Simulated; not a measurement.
# Bi2Te3: the structure under pressure

Aim: for Bi2Te3, follow the structure under pressure; the runs are relaxing cell and atoms and phonons.

Computed with an electronic-structure code (DFT LDA, spin-orbit coupling, plane waves, PAW, unless a step's input says otherwise).

2 further runs of the same task are left out: 2 that didn't finish.

**What was measured.**

“Unexplored photoluminescence from bulk and mechanically exfoliated few layers of Bi2Te3”, 2018, pmc:6004008 reports, for a powder of Bi2Te3 at 300 K: lattice constant a 4.3866 ± 0.0002 Å; lattice constant c 30.4978 ± 0.0013 Å.

The runs below are set against these values where they give the same quantity.

**1. The system as given**

It takes space group R-3m (No. 166, trigonal). The conventional cell has a = 4.386 Å, b = 4.386 Å, c = 30.497 Å, α = 90.00°, β = 90.00°, γ = 120.00°. Around Bi (site symmetry 3m) lie 6 Te at 3.07 to 3.25 Å. Te (site symmetry -3m) has 6 Bi at 3.25 Å as nearest neighbours. Around Te (site symmetry 3m) lie 3 Bi at 3.07 Å.

Coordinates:

```xyz
5
Lattice="2.1930 1.2661 10.1657 -2.1930 1.2661 10.1657 0.0000 -2.5323 10.1657" Properties=species:S:1:pos:R:3 pbc="T T T"
Bi    0.0000    0.0000   12.1988
Bi    0.0000    0.0000   18.2982
Te    0.0000    0.0000    0.0000
Te    0.0000    0.0000    6.3891
Te    0.0000    0.0000   24.1079
```

The structure rests on an entry of the Crystallography Open Database; cell or positions may have been set otherwise for this series.

**2. Cell and atoms relaxed at 0 GPa**

The input, input.yaml:

```yaml
crystal:
  lattice:
    - [2.193, 1.2661291403, 10.1656666667]
    - [-2.193, 1.2661291403, 10.1656666667]
    - [0.0, -2.5322582807, 10.1656666667]
  atoms:
    - { symbol: Bi, position: [0.4, 0.4, 0.4] }
    - { symbol: Bi, position: [0.6, 0.6, 0.6] }
    - { symbol: Te, position: [0.0, 0.0, 0.0] }
    - { symbol: Te, position: [0.2095, 0.2095, 0.2095] }
    - { symbol: Te, position: [0.7905, 0.7905, 0.7905] }
scf:
  occupations: { method: gaussian, width: 0.02 }
output:
  forces: true
  stress: true
  eigenvalues: true
  write_density: true
  write_potential: true
  elf: true
  volumetric_format: npy
hamiltonian:
  xc: lda
magnetization:
  noncollinear: true
  spin_orbit: true
basis:
  ecutwfc: 420
kpoints:
  mp_grid: { grid: [8, 8, 8] }
relax:
  f_tol: 0.002
  max_steps: 60
  cell: { stress_tol: 0.01, p_target: 0 }
```

On the command line:

```sh
$ dft run input.yaml --threads 4 --pin off --max-ram 10240MiB --backend cpu --events-out ev --progress --plain --runs-dir out
```

The program printed:

```text
Warning: RAYON_NUM_THREADS=4 ignored (pool sized by the plan → 4); use --threads N
basis.fft_grid_basis auto: the FFT boxes are laid along the combinations [[1, -1, 0], [0, 1, 0], [0, -1, 1]] of the cell's own vectors, 4.386, 10.476 and 4.386 Å long. The dense box has 30×72×30 points. Along the cell's own vectors, as sized, it would have 72×72×72, 5.76 times as many. Of the 12 symmetry operations that the crystal satisfies within crystal.symmetry.tolerance (time reversal apart; of a slab, those that keep its plane) the dense box along the cell's own vectors carries 12, and the one as laid loses 8 of those. basis.fft_grid_basis: typed keeps the cell's own vectors: state it where this run's energies or levels are differenced outside the engine with another run's, or held beside a run that keeps those vectors. Those combinations have planes normal to reciprocal vector 3, as the cell's own vectors have. Each planar average written beside output.write_density, output.write_potential has a row for each plane of the box: 30. The volumetric files lie along those combinations, not along the cell's own vectors: a cube or XSF file states them, and fields.json those of NumPy files.
Engine: dft, aarch64-unknown-linux-gnu
Pseudopotentials: kind: paw_fr
Pseudopotential: Bi, paw_fr, valence charge 15, recommended cutoff 420 eV (normal), Bi.paw#standard-fr
Pseudopotential: Te, paw_fr, valence charge 16, recommended cutoff 420 eV (normal), Te.paw#standard-fr
Functional definition: SPW92
  exchange = slater_x
  correlation = pw_c
non-collinear run that drives no moment, with spin-orbit: no starting moment large enough to seed its density (crystal.atoms[].spin), no starting occupations that ask for one, no magnetisation constraint and no magnetic field, so the semilocal B_xc is pinned to zero
Crystal: 5 atoms, lattice volume = 169.357 Å³
Basis set: ecut = 420 eV, 3345 PW (Γ), FFT grids on a1−a2, a2, −a2+a3
Bands: 94, of which v1, the nominal top of the filled ones, is band 78 counted from 1 (77 counted from 0)
Symmetry: 12 space group operations + 12 with time reversal
Magnetic group: BNS 166.98 (UNI 1328), of the structure as read, at distance tolerance 5.5e-5 Å
k-points: 65 of 512
Projection manifold: j_resolved (fully-relativistic pseudo-atomic orbitals)
Non-local potential: Bi, projectors of the file, l = 0: 2, l = 1: 4, l = 2: 4, l = 3: 4
Non-local potential: Te, projectors of the file, l = 0: 2, l = 1: 4, l = 2: 4, l = 3: 4
PAW form: soft (Blöchl's): semilocal exchange-correlation on the pseudo side does not see the compensation charge
PAW frozen core: Bi, regenerated for the run's functional, and the local potential with it (the file was generated under x = pbe(κ = 0.804, μ = 0.2195149727645171), c = pbe(β = 0.06672455060314922))
PAW frozen core: Te, regenerated for the run's functional, and the local potential with it (the file was generated under x = pbe(κ = 0.804, μ = 0.2195149727645171), c = pbe(β = 0.06672455060314922))
PAW one-centre angular grid: Bi, 590 points (default); XC on 64 Gauss nodes
PAW one-centre angular grid: Te, 590 points (default); XC on 64 Gauss nodes
Initial density: superposition of atomic densities (chi_scale 0.1, normalization cell, long waves kept (reshape's long-wave potential 0.06 eV rms))
Initial wavefunctions: pseudopotential atomic-orbital guess
Functional: x = slater, c = lda
SCF iter   1: F=—  HF=-44741.840284 eV  |F-HF|=—  |Δ(HF+E_count)|=         —  Δρ=1.34e-2  dr2=5.48e-1  dr2_m=0.00e0 (ungated)  ethr=3.10e-3  |M|=0.00e0 ∫|m|=0.00e0 μB  |m|>n=0.0e0 m-floor=0.0e0 τ_xc=0.0e0  β_m=0.30  ⟨swp⟩=7.7  Hψ=14744  notcnv=0  defer=176
preconditioner: auto → Resta (q_TF=auto, 2.398 Å⁻¹)  ε∞=4.2  [insulator: Δε(μ)=0.152 eV  Ē_g=8.471 eV  σ=0.020 eV  W_gap=1.00  n_scr=42 (ndim 8)  ℏωp=15.1 eV  f_vac=0.006  D(μ)=0.00/eV (n_scr^D=0)  ε∞_Penn≈4.2]
spin=Noncollinear: Resta preconditioning applied to the charge; magnetization (m_x, m_y, m_z) channels mix plain (no charge-response kernel on spin).
SCF iter   2: F=—  HF=-44741.765108 eV  |F-HF|=—  |Δ(HF+E_count)|=   7.52e-2  Δρ=9.46e-3  dr2=1.91e-1  dr2_m=0.00e0 (ungated)  ethr=7.03e-4  |M|=0.00e0 ∫|m|=0.00e0 μB  |m|>n=0.0e0 m-floor=0.0e0 τ_xc=0.0e0  β_m=0.53  ⟨swp⟩=2.0  Hψ=3763  notcnv=0  defer=636
SCF iter   3: F=—  HF=-44741.724301 eV  |F-HF|=—  |Δ(HF+E_count)|=   4.08e-2  Δρ=3.08e-3  dr2=3.69e-2  dr2_m=0.00e0 (ungated)  ethr=2.45e-4  |M|=0.00e0 ∫|m|=0.00e0 μB  |m|>n=0.0e0 m-floor=0.0e0 τ_xc=0.0e0  β_m=0.55  ⟨swp⟩=2.3  Hψ=3551  notcnv=0  defer=640
SCF iter   4: F=—  HF=-44741.720239 eV  |F-HF|=—  |Δ(HF+E_count)|=   4.06e-3  Δρ=1.05e-3  dr2=2.49e-3  dr2_m=0.00e0 (ungated)  ethr=4.73e-5  |M|=0.00e0 ∫|m|=0.00e0 μB  |m|>n=0.0e0 m-floor=0.0e0 τ_xc=0.0e0  β_m=0.70  ⟨swp⟩=2.7  Hψ=3355  notcnv=0  defer=640
SCF iter   5: F=—  HF=-44741.720175 eV  |F-HF|=—  |Δ(HF+E_count)|=   6.38e-5  Δρ=2.38e-4  dr2=1.61e-4  dr2_m=0.00e0 (ungated)  ethr=3.19e-6  |M|=0.00e0 ∫|m|=0.00e0 μB  |m|>n=0.0e0 m-floor=0.0e0 τ_xc=0.0e0  β_m=0.74  ⟨swp⟩=2.0  Hψ=3327  notcnv=0  defer=640
SCF iter   6: F=—  HF=-44741.720184 eV  |F-HF|=—  |Δ(HF+E_count)|=   8.83e-6  Δρ=8.21e-5  dr2=1.54e-5  dr2_m=0.00e0 (ungated)  ethr=2.06e-7  |M|=0.00e0 ∫|m|=0.00e0 μB  |m|>n=0.0e0 m-floor=0.0e0 τ_xc=0.0e0  β_m=0.86  ⟨swp⟩=2.2  Hψ=3862  notcnv=0  defer=640
SCF iter   7: F=—  HF=-44741.720193 eV  |F-HF|=—  |Δ(HF+E_count)|=   9.11e-6  Δρ=1.64e-5  dr2=6.31e-7  dr2_m=0.00e0 (ungated)  ethr=1.98e-8  |M|=0.00e0 ∫|m|=0.00e0 μB  |m|>n=0.0e0 m-floor=0.0e0 τ_xc=0.0e0  β_m=0.93  ⟨swp⟩=2.0  Hψ=4115  notcnv=0  defer=640
SCF iter   8: F=-44741.720193 eV  HF=-44741.720193 eV  |F-HF|=2.11e-8  |Δ(HF+E_count)|=   1.98e-7  Δρ=4.02e-6  dr2=3.27e-8  dr2_m=0.00e0 (ungated)  ethr=1.28e-10  |M|=0.00e0 ∫|m|=0.00e0 μB  |m|>n=0.0e0 m-floor=0.0e0 τ_xc=0.0e0  ⟨swp⟩=18.0  Hψ=28293  notcnv=0
SCF 1 converged in 8 iterations: F = -44741.720193 eV  dr2 = 3.27e-8
relax step   1: F+E_penalty+E_count = -44741.72019294 eV  Δ(F+E_penalty+E_count) = +0.000e0 eV  max|allowed force component| = 1.868e-2 eV/Å  Δτ_max = 0.0000 Å  P = -1.301 GPa  Ω = 169.357 Å³  (8 SCF iters, dr2 threshold 1.00e-7 eV, accepted)
[... 15 lines left out ...]
relax step   2: F+E_penalty+E_count = -44741.74195192 eV  Δ(F+E_penalty+E_count) = -2.176e-2 eV  max|allowed force component| = 2.149e-1 eV/Å  Δτ_max = 0.0204 Å  P = +0.746 GPa  Ω = 162.279 Å³  energy of the carried Pulay correction = +1.458e-3 eV  (6 SCF iters, dr2 threshold 5.00e-7 eV, accepted)
[... 12 lines left out ...]
relax step   3: F+E_penalty+E_count = -44741.75411596 eV  Δ(F+E_penalty+E_count) = -1.216e-2 eV  max|allowed force component| = 3.765e-2 eV/Å  Δτ_max = 0.0453 Å  P = +0.097 GPa  Ω = 163.039 Å³  energy of the carried Pulay correction = +1.296e-3 eV  (5 SCF iters, dr2 threshold 5.00e-7 eV, accepted)
[... 11 lines left out ...]
relax step   4: F+E_penalty+E_count = -44741.75574607 eV  Δ(F+E_penalty+E_count) = -1.630e-3 eV  max|allowed force component| = 3.620e-3 eV/Å  Δτ_max = 0.0136 Å  P = -0.009 GPa  Ω = 163.125 Å³  energy of the carried Pulay correction = +1.278e-3 eV  (5 SCF iters, dr2 threshold 1.01e-7 eV, accepted)
[... 11 lines left out ...]
relax step   5: F+E_penalty+E_count = -44741.75576341 eV  Δ(F+E_penalty+E_count) = -1.734e-5 eV  max|allowed force component| = 4.162e-4 eV/Å  Δτ_max = 0.0006 Å  P = -0.003 GPa  Ω = 163.111 Å³  energy of the carried Pulay correction = +1.281e-3 eV  (5 SCF iters, dr2 threshold 2.54e-9 eV, accepted)
[... 12 lines left out ...]
relax step   6: F+E_penalty+E_count = -44741.75449111 eV  Δ(F+E_penalty+E_count) = +1.272e-3 eV  max|allowed force component| = 3.803e-4 eV/Å  Δτ_max = 0.0000 Å  P = -0.004 GPa  Ω = 163.111 Å³  stress off target by 5.98e-3 GPa  SCF on the basis re-selected at this cell (its energy is not comparable with the rows above)  (7 SCF iters)
basis re-selected at this cell: Δ(F+E_penalty+E_count) = +1.272e-3 eV, ΔP = -0.001 GPa vs the last step (what re-selecting the basis moved, of the pressure what is left beyond the Pulay correction that the steps carried, after the strain that the cell walked since its last selection, with what the two solves' SCF thresholds leave and, on support functions, any second-order correction that the steps lacked; it is no measure of the basis error at this ecutwfc). This SCF's stress stands 5.98e-3 GPa from its target on what of the cell is left free (relax.cell.stress_tol is 1.00e-2 GPa) and its largest allowed force component is 3.80e-4 eV/Å (relax.f_tol is 2.00e-3 eV/Å): within both
SCF converged after 7 iterations
Magnetization: |M| = 0.0000 μB,  M = (+0.0000, +0.0000, +0.0000) μB
Absolute magnetization: 0.0000 μB (∫|m|)
  site 0: m = (+0.0000, +0.0000, +0.0000) μB, |m| = 0.0000 μB  (R = 1.26 Å)
  site 1: m = (+0.0000, +0.0000, +0.0000) μB, |m| = 0.0000 μB  (R = 1.26 Å)
  site 2: m = (+0.0000, +0.0000, +0.0000) μB, |m| = 0.0000 μB  (R = 1.33 Å)
  site 3: m = (+0.0000, +0.0000, +0.0000) μB, |m| = 0.0000 μB  (R = 1.26 Å)
  site 4: m = (+0.0000, +0.0000, +0.0000) μB, |m| = 0.0000 μB  (R = 1.26 Å)
Free energy (F): -44741.754491 eV
Harris-Foulkes:  -44741.754491 eV  (|F-HF|=7.28e-12)
Internal energy: -44741.754491 eV  (E = F + TS)
E sigma→0 (E₀):  -44741.754491 eV
Entropy (-TS):   -0.000000 eV (-0.000 meV/atom)
Fermi energy:    9.401926 eV
--- Per-component energies (eV) ---
  E_band       = -966.609078
  E_kinetic    = 1155.790541
  E_local      = -6694.496068  (includes V_loc(G=0)·N_el)
  E_nonlocal   = 218.454606
  E_hartree    = 3344.505627
  E_xc         = -676.006744
  E_vxc        = -607.408156  (∫ρ·V_xc dr)
  E_paw        = -34325.048071  (= ΣΔE_a)
  E_vpaw       = -1727.959814  (= ΣTr[D̂ρ^β])
  E_aug_tail   = -0.001473  (compensation charges beyond the density's cutoff)
  E_ewald      = -7767.061512
  E_core_change = 2.108602  (= ΣΔE_core)
  E_smearing   = -0.000000  (= −TS)
  E_closure    = 0.000000  (closes the sum)
  Σ components = -44741.754491   (vs F -44741.754491, Δ=0.00e0)
--- Forces (eV/Å), atoms counted from 1 ---
  atom   1  Bi     0.00000000    -0.00000000     0.00038033
  atom   2  Bi     0.00000000     0.00000000    -0.00038033
  atom   3  Te     0.00000000    -0.00000000     0.00000000
  atom   4  Te     0.00000000    -0.00000000     0.00025726
  atom   5  Te     0.00000000     0.00000000    -0.00025726
  max |Σ_I F_I| component: 5.78e-19 eV/Å
--- Stress (GPa, compression-positive) ---
       -0.002619       0.000000       0.000000
        0.000000      -0.002619       0.000000
        0.000000       0.000000      -0.005977
  P = ⅓ Tr σ = -0.0037 GPa (-0.037 kbar)
--- Band table (eV; the first three rows and the last of 65) ---
  k-point 0: bands = ["-28.0770", "-28.0770", "-28.0726", "-28.0726", "-28.0623", "-28.0623", "-28.0597", "-28.0597", "-27.8192", "-27.8192", "-27.7912", "-27.7912", "-26.6021", "-26.6021", "-26.6000", "-26.6000", "-26.5994", "-26.5994", "-26.5904", "-26.5904", "-26.5820", "-26.5820", "-26.5817", "-26.5817", "-26.3459", "-26.3459", "-26.3355", "-26.3355", "-26.3095", "-26.3095", "-14.9449", "-14.9449", "-14.9444", "-14.9444", "-14.9388", "-14.9388", "-14.9382", "-14.9382", "-11.9497", "-11.9497", "-11.9478", "-11.9478", "-11.9385", "-11.9385", "-11.9382", "-11.9382", "-11.9316", "-11.9316", "-11.9295", "-11.9295", "-3.9487", "-3.9487", "-3.0671", "-3.0671", "-2.1710", "-2.1710", "0.6667", "0.6667", "1.0296", "1.0296", "6.6402", "6.6402", "6.6513", "6.6513", "7.5702", "7.5702", "7.9027", "7.9027", "8.0103", "8.0103", "8.2070", "8.2070", "8.2586", "8.2586", "8.7342", "8.7342", "8.9424", "8.9424", "9.6642", "9.6642", "10.3363", "10.3363", "10.3503", "10.3503", "10.6550", "10.6550", "12.1065", "12.1065", "12.3461", "12.3461", "14.3782", "14.3782", "14.6818", "14.6818"]
[... 3 lines left out ...]
--- Relaxed structure (5 steps of the walk, 5 accepted, 1 SCFs on fresh bases) ---
  F+E_penalty+E_count = -44741.75449111 eV   max|allowed force component| = 3.803e-4 eV/Å   (the final SCF, on the basis selected at the relaxed cell)
  cell:  # Å, volume = 163.1109 Å³
    - [2.1837041078219808, 1.2607621544653236, 9.874265221855007]
    - [-2.1837041078219808, 1.2607621544653236, 9.874265221855007]
    - [1.526362921036449e-32, -2.521524308979213, 9.874265221848805]
  atoms:
    - { symbol: Bi, position: [0.40104845796028255, 0.40104845796028255, 0.4010484579602826] }
    - { symbol: Bi, position: [0.5989515420397172, 0.5989515420397172, 0.5989515420397173] }
    - { symbol: Te, position: [-1.3793830308761073e-19, -1.3793830308761073e-19, -1.3793830308437409e-19] }
    - { symbol: Te, position: [0.20689997883808905, 0.20689997883808905, 0.20689997883808903] }
    - { symbol: Te, position: [0.7931000211619107, 0.7931000211619107, 0.7931000211619107] }
```

Run time: 7.4 min. Hardware: 4 threads of Arm Neoverse V1, shared host; peak memory 2.1 GiB.

Relaxation path:

```
step  energy from step 1 (eV/cell)  largest force component (eV/Å)  pressure (GPa)  volume (Å³)
   1                        0.0000                          0.0187           -1.30       169.36
   2                       -0.0218                          0.2149            0.75       162.28
   3                       -0.0339                          0.0376            0.10       163.04
   4                       -0.0356                          0.0036           -0.01       163.13
   5                       -0.0356                          0.0004            0.00       163.11
   6                       -0.0343                          0.0004            0.00       163.11
```

Step 1 is the start. Step 6 repeats the geometry before it on a plane-wave basis chosen anew for that cell, so its energy need not be comparable with the rows above.

Lengths and angles in the start's conventional setting:

«Before» is this run's own start.

|  | before | after | change |
| --- | --- | --- | --- |
| a (Å) | 4.386 | 4.367 | -0.4 % |
| b (Å) | 4.386 | 4.367 | -0.4 % |
| c (Å) | 30.497 | 29.623 | -2.9 % |
| volume (Å³/atom) | 33.87 | 32.62 | -3.7 % |
| shortest distance (Å) | 3.074 | 3.063 | -0.4 % |
| space group (0.01 Å) | R-3m | R-3m | same |

The run keeps the 12 symmetry operations of the start, so it could not have lowered the symmetry.

Axes a, b and c in the maps are those of this run's conventional cell (a, b, c = 4.367, 4.367, 29.623 Å).

Density in a lattice plane of the grid's cell (edges 4.37 and 29.62 Å, at 0.000 of the third edge), which holds Bi and Te.

Values in e/Å³, 12 rows by 6 columns:
```
 0.03  0.05  0.16  0.28  0.16  0.05
 0.35  0.20  0.09  0.08  0.09  0.20
 0.26  0.19  0.16  0.19  0.15  0.19
 0.04  0.06  0.17  0.29  0.17  0.06
 5.24  1.36  0.16  0.09  0.16  1.36
 0.02  0.03  0.08  0.14  0.08  0.03
 5.24  1.36  0.16  0.09  0.16  1.36
 0.04  0.06  0.17  0.29  0.17  0.06
 0.26  0.19  0.15  0.19  0.16  0.19
 0.35  0.20  0.09  0.08  0.09  0.20
 0.03  0.05  0.16  0.28  0.16  0.05
17.50  2.17  0.18  0.05  0.18  2.17
```
Columns run along the first of these edges and rows up along the second, over one cell in 6 and 12 even steps from the bottom left corner. Atoms in the plane (fractional): Bi at (0.00, 0.40), Bi at (0.00, 0.60), Te at (0.00, 0.00), Te at (0.00, 0.21), Te at (0.00, 0.79).

ELF in the same plane.

Ten even steps from ' ' (0.01) to '@' (0.64):
```
%%++--++--++
  ..++%%++..
==::++@@++::
  **%%  %%**
%%##==++==##
    --++--  
--::##@@##::
++++==..==**
----%%@@%%--
    ::--::  
----%%@@%%--
++**==..==++
--::##@@##::
    --++--  
%%##==++==##
  **%%  %%**
==::++@@++::
  ..++%%++..
%%++--++--++
++++%%  %%++
```
Columns run along the first of these edges and rows up along the second, over one cell in 6 and 20 even steps from the bottom left corner. Atoms in the plane (fractional): Bi at (0.00, 0.40), Bi at (0.00, 0.60), Te at (0.00, 0.00), Te at (0.00, 0.21), Te at (0.00, 0.79).

Both are smooth fields of the valence electrons: close to the nuclei they are not physical.

Maxima of ELF outside the ion cores: 0.65 beside Te, off the lines to its neighbours, 1.3 Å from Te; 0.64 on the Te–Bi line, 1.2 Å from Te.

(Part 1 of 4 ends here.)
